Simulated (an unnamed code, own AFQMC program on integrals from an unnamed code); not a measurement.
# GaSiH₂ (quartet): quantum Monte Carlo beside coupled cluster at scale of all distances = 1.780, cc-pVDZ

How near does AFQMC come to the top of the ladder for GaSiH₂ (quartet)?

The runs use the unnamed code, Gaussian basis, and an in-house AFQMC program on its integrals; all values are calculated; cc-pVDZ, frozen cores.

The runs, in order: PBE (unrestricted); r2SCAN (unrestricted); PBE0 (unrestricted); B3LYP (unrestricted); wB97M-V (unrestricted); B2PLYP (unrestricted); CCSD(T) on UHF; CCSDT(Q) on UHF; Phaseless AFQMC, CISD trial on UHF; CCSD(T) on ROHF; Phaseless AFQMC, CISD trial on ROHF.

5 further runs of the same task are left out: 5 that didn't finish. Runs told in other sessions of the task aren't counted.

## Step 1: The system

The geometry derives from a PBE0/def2-TZVP stationary point (not a proven minimum). All distances are scaled together. No spin-orbit coupling is included. The filled d shell of Ga may be among the frozen orbitals whatever the setting's name suggests.

4 atoms, charge 0, spin multiplicity 4.

Atoms are counted from 1 here; the program's logs count them from 0.

No contacts short enough for the rule that draws bonds.

## Step 2: PBE (unrestricted)

Input file in.yaml:

```yaml
crystal:
  periodic: [false, false, false]
  atoms:
    - {symbol: Si, position_ang: [0.000000, 0.000000, 3.094386]}
    - {symbol: Ga, position_ang: [0.000000, 0.000000, -1.177975]}
    - {symbol: H, position_ang: [0.000000, -2.515412, -2.368886]}
    - {symbol: H, position_ang: [0.000000, 2.515412, -2.368886]}
basis:
  gaussian: {orbitals: cc-pVDZ}
magnetization: {spin_polarized: true, initial_magnetization: 3}
hamiltonian: {xc: {name: PBE}}
output: {orbitals: {seedname: orbitals}}
```

Run with:

```bash
$ dft run in.yaml --threads 1 --pin off --events-out ev --progress --plain --max-ram 1382MiB
```

Standard output, cut to the lines that bear on the results:

```text
Functional definition: PBE
  name "PBE"
  cite "Perdew, Burke & Ernzerhof, Phys. Rev. Lett. 77, 3865 (1996) doi:10.1103/PhysRevLett.77.3865"
  parent pbe
[...]
593 factors; integrals over basis functions are off by at most 6.8e-4 eV
[...]
mean field -60266.85945228 eV, -2214.7662345268 hartree, gradient 7.9e-7 eV, S^2 3.830852; 12 other end points of the search recorded, 0 dependent functions left out
reference -60266.85949556 eV, -2214.7662361173 hartree; 25, 22 occupied and 30, 33 virtual orbitals, 593 factors
Total energy: -60266.85949556 eV, -2214.7662361173 hartree
```

It took 32 s on 1 thread of Intel Xeon Platinum 8259CL at 2.50GHz (Skylake/Cascade Lake), shared host.

From the report: ⟨S²⟩ of the determinant 3.831 (pure quartet: 3.75).

## Step 3: r2SCAN (unrestricted)

Changes to in.yaml since step 2:

```diff
@@ -10,3 +10,2 @@
 magnetization: {spin_polarized: true, initial_magnetization: 3}
-hamiltonian: {xc: {name: PBE}}
-output: {orbitals: {seedname: orbitals}}
+hamiltonian: {xc: {name: r2SCAN}}
```

The command is unchanged.

Standard output, cut to the lines that bear on the results:

```text
Functional definition: r2SCAN
  name "r2SCAN"
  cite "Furness, Kaplan, Ning, Perdew & Sun, J. Phys. Chem. Lett. 11, 8208 (2020) doi:10.1021/acs.jpclett.0c02405"
  cite "Furness, Kaplan, Ning, Perdew & Sun, J. Phys. Chem. Lett. 11, 9248 (2020) doi:10.1021/acs.jpclett.0c03077"
  parent r2scan
[...]
593 factors; integrals over basis functions are off by at most 6.8e-4 eV
[...]
mean field -60277.54033434 eV, -2215.1587497026 hartree, gradient 4.6e-6 eV, S^2 3.978407; 15 other end points of the search recorded, 0 dependent functions left out
reference -60277.54034980 eV, -2215.1587502710 hartree; 25, 22 occupied and 30, 33 virtual orbitals, 593 factors
Total energy: -60277.54034980 eV, -2215.1587502710 hartree
```

Wall time 70 s (1 thread of Intel Xeon Platinum 8259CL at 2.50GHz (Skylake/Cascade Lake), shared host).

From the report: ⟨S²⟩ of the determinant 3.978 (pure quartet: 3.75).

## Step 4: PBE0 (unrestricted)

Changes to in.yaml since step 3:

```diff
@@ -10,2 +10,3 @@
 magnetization: {spin_polarized: true, initial_magnetization: 3}
-hamiltonian: {xc: {name: r2SCAN}}
+hamiltonian: {xc: {name: PBE0}}
+output: {orbitals: {seedname: orbitals}}
```

The command is unchanged.

Standard output, cut to the lines that bear on the results:

```text
Functional definition: PBE0
  name "PBE0"
  cite "Adamo & Barone, J. Chem. Phys. 110, 6158 (1999) doi:10.1063/1.478522"
  cite "Perdew, Burke & Ernzerhof, Phys. Rev. Lett. 77, 3865 (1996) doi:10.1103/PhysRevLett.77.3865"
  parent pbe
[...]
593 factors; integrals over basis functions are off by at most 6.8e-4 eV
[...]
mean field -60268.43661917 eV, -2214.8241943408 hartree, gradient 3.3e-6 eV, S^2 3.938723; 3 other end points of the search recorded, 0 dependent functions left out
reference -60268.43665194 eV, -2214.8241955451 hartree; 25, 22 occupied and 30, 33 virtual orbitals, 593 factors
Total energy: -60268.43665194 eV, -2214.8241955451 hartree
```

Run time: 10 s. Hardware: 1 thread of Intel Xeon Platinum 8259CL at 2.50GHz (Skylake/Cascade Lake), shared host.

From the report: ⟨S²⟩ of the determinant 3.939 (pure quartet: 3.75).

## Step 5: B3LYP (unrestricted)

Changes to in.yaml since step 4:

```diff
@@ -10,3 +10,2 @@
 magnetization: {spin_polarized: true, initial_magnetization: 3}
-hamiltonian: {xc: {name: PBE0}}
-output: {orbitals: {seedname: orbitals}}
+hamiltonian: {xc: {name: B3LYP}}
```

Launched as before.

Standard output, cut to the lines that bear on the results:

```text
Functional definition: B3LYP
  name "B3LYP"
  cite "Stephens, Devlin, Chabalowski & Frisch, J. Phys. Chem. 98, 11623 (1994) doi:10.1021/j100096a001"
  cite "Becke, Phys. Rev. A 38, 3098 (1988) doi:10.1103/PhysRevA.38.3098"
  cite "Lee, Yang & Parr, Phys. Rev. B 37, 785 (1988) doi:10.1103/PhysRevB.37.785"
  cite "Vosko, Wilk & Nusair, Can. J. Phys. 58, 1200 (1980) doi:10.1139/p80-159"
[...]
593 factors; integrals over basis functions are off by at most 6.8e-4 eV
[...]
mean field -60281.06155539 eV, -2215.2881521895 hartree, gradient 1.3e-6 eV, S^2 3.887169; 14 other end points of the search recorded, 0 dependent functions left out
reference -60281.06182790 eV, -2215.2881622042 hartree; 25, 22 occupied and 30, 33 virtual orbitals, 593 factors
Total energy: -60281.06182790 eV, -2215.2881622042 hartree
```

Run time: 24 s. Hardware: 1 thread of Intel Xeon Platinum 8259CL at 2.50GHz (Skylake/Cascade Lake), shared host.

From the report: ⟨S²⟩ of the determinant 3.887 (pure quartet: 3.75).

## Step 6: wB97M-V (unrestricted)

Changes to in.yaml since step 5:

```diff
@@ -10,2 +10,3 @@
 magnetization: {spin_polarized: true, initial_magnetization: 3}
-hamiltonian: {xc: {name: B3LYP}}
+hamiltonian: {xc: {name: wB97M-V}}
+output: {orbitals: {seedname: orbitals}}
```

Same command.

Standard output, cut to the lines that bear on the results:

```text
Functional definition: wB97M-V
  name "wB97M-V"
  cite "Mardirossian & Head-Gordon, J. Chem. Phys. 144, 214110 (2016) doi:10.1063/1.4952647"
  cite "Becke, J. Chem. Phys. 107, 8554 (1997) doi:10.1063/1.475007"
  cite "Vydrov & Van Voorhis, J. Chem. Phys. 133, 244103 (2010) doi:10.1063/1.3521275"
  # Of w^i u^j: cxij and so on, Table III.
[...]
  gx(w, u) = 1 - cx + cx01*u + cx10*w
[...]
593 factors; integrals over basis functions are off by at most 6.8e-4 eV
185 factors; integrals over basis functions are off by at most 2.0e-5 eV
[...]
mean field -60274.88468269 eV, -2215.0611563046 hartree, gradient 3.9e-6 eV, S^2 3.966775; 3 other end points of the search recorded, 0 dependent functions left out
reference -60274.88472845 eV, -2215.0611579864 hartree; 25, 22 occupied and 30, 33 virtual orbitals, 593 factors
Total energy: -60274.88472845 eV, -2215.0611579864 hartree
```

It took 39 s on 1 thread of Intel Xeon Platinum 8259CL at 2.50GHz (Skylake/Cascade Lake), shared host; peak memory 0.28 GiB.

From the report: ⟨S²⟩ of the determinant 3.967 (pure quartet: 3.75).

## Step 7: B2PLYP (unrestricted)

Changes to in.yaml since step 6:

```diff
@@ -10,3 +10,3 @@
 magnetization: {spin_polarized: true, initial_magnetization: 3}
-hamiltonian: {xc: {name: wB97M-V}}
-output: {orbitals: {seedname: orbitals}}
+hamiltonian: {xc: {name: B2PLYP}}
+correlation: {electrons: outside_noble_gas}
```

The command is unchanged.

Standard output, cut to the lines that bear on the results:

```text
Functional definition: B2PLYP
  name "B2PLYP"
  cite "Grimme, J. Chem. Phys. 124, 034108 (2006) doi:10.1063/1.2148954"
  cite "Becke, Phys. Rev. A 38, 3098 (1988) doi:10.1103/PhysRevA.38.3098"
  cite "Lee, Yang & Parr, Phys. Rev. B 37, 785 (1988) doi:10.1103/PhysRevB.37.785"
[...]
593 factors; integrals over basis functions are off by at most 6.8e-4 eV
[...]
mean field -60263.07546018 eV, -2214.6271753819 hartree, gradient 8.0e-6 eV, S^2 4.062437; 7 other end points of the search recorded, 0 dependent functions left out
19 core orbitals not correlated: weight in the atoms' cores, before any rotation towards them, 1.000 or more for the frozen orbitals, at most 0.000 for the correlated occupied ones
reference -60263.07563441 eV, -2214.6271817846 hartree; 6, 3 occupied and 30, 33 virtual orbitals, 593 factors
second order -3.28193669 eV of doubles, -0.00000000 eV of singles
Total energy: -60263.96175731 eV, -2214.6597462008 hartree
```

Wall time 19 s (1 thread of Intel Xeon Platinum 8259CL at 2.50GHz (Skylake/Cascade Lake), shared host).

From the report: ⟨S²⟩ of the determinant 4.062 (pure quartet: 3.75).

## Step 8: CCSD(T) on UHF

Changes to in.yaml since step 7:

```diff
@@ -10,3 +10,2 @@
 magnetization: {spin_polarized: true, initial_magnetization: 3}
-hamiltonian: {xc: {name: B2PLYP}}
-correlation: {electrons: outside_noble_gas}
+correlation: {method: ccsd_t, electrons: outside_noble_gas, hamiltonian_folder: ham}
```

The command is unchanged.

Standard output, cut to the lines that bear on the results:

```text
Functional definition: HF
  name "HF"
  cite "Fock, Z. Phys. 61, 126 (1930) doi:10.1007/BF01340294"
  parent pbe
[...]
593 factors; integrals over basis functions are off by at most 6.8e-4 eV
[...]
mean field -60220.45540001 eV, -2213.0609170597 hartree, gradient 2.2e-6 eV, S^2 4.329821; 53 other end points of the search recorded, 0 dependent functions left out
[...]
reference -60220.45540001 eV, -2213.0609170597 hartree; 6, 3 occupied and 30, 33 virtual orbitals, 593 factors
second order -2.29185972 eV of doubles, -0.00000000 eV of singles
cycle   1  -3.61976184 eV  change   -6.4e-7 eV  update   4.5e-6
[...]
cycle   4  -3.61974983 eV  change    4.9e-6 eV  update   1.4e-6
perturbative correction -0.10103502 eV, -0.0037129686 hartree
Total energy: -60224.17618486 eV, -2213.1976533809 hartree
```

It took 78 s on 1 thread of Intel Xeon Platinum 8259CL at 2.50GHz (Skylake/Cascade Lake), shared host.

From the report: ⟨S²⟩ of the determinant 4.330 (pure quartet: 3.75); correlation -3.7208 eV; T1 0.064; largest double amplitude 0.15. The determinant of CCSD(T) (⟨S²⟩ 4.33) is far from a pure spin state, so its energy mixes those of several spin states; high orders of coupled cluster remove much of that, low ones don't.

This run also writes the integrals to the folder ham.

(Continued in part 2 of 3.)
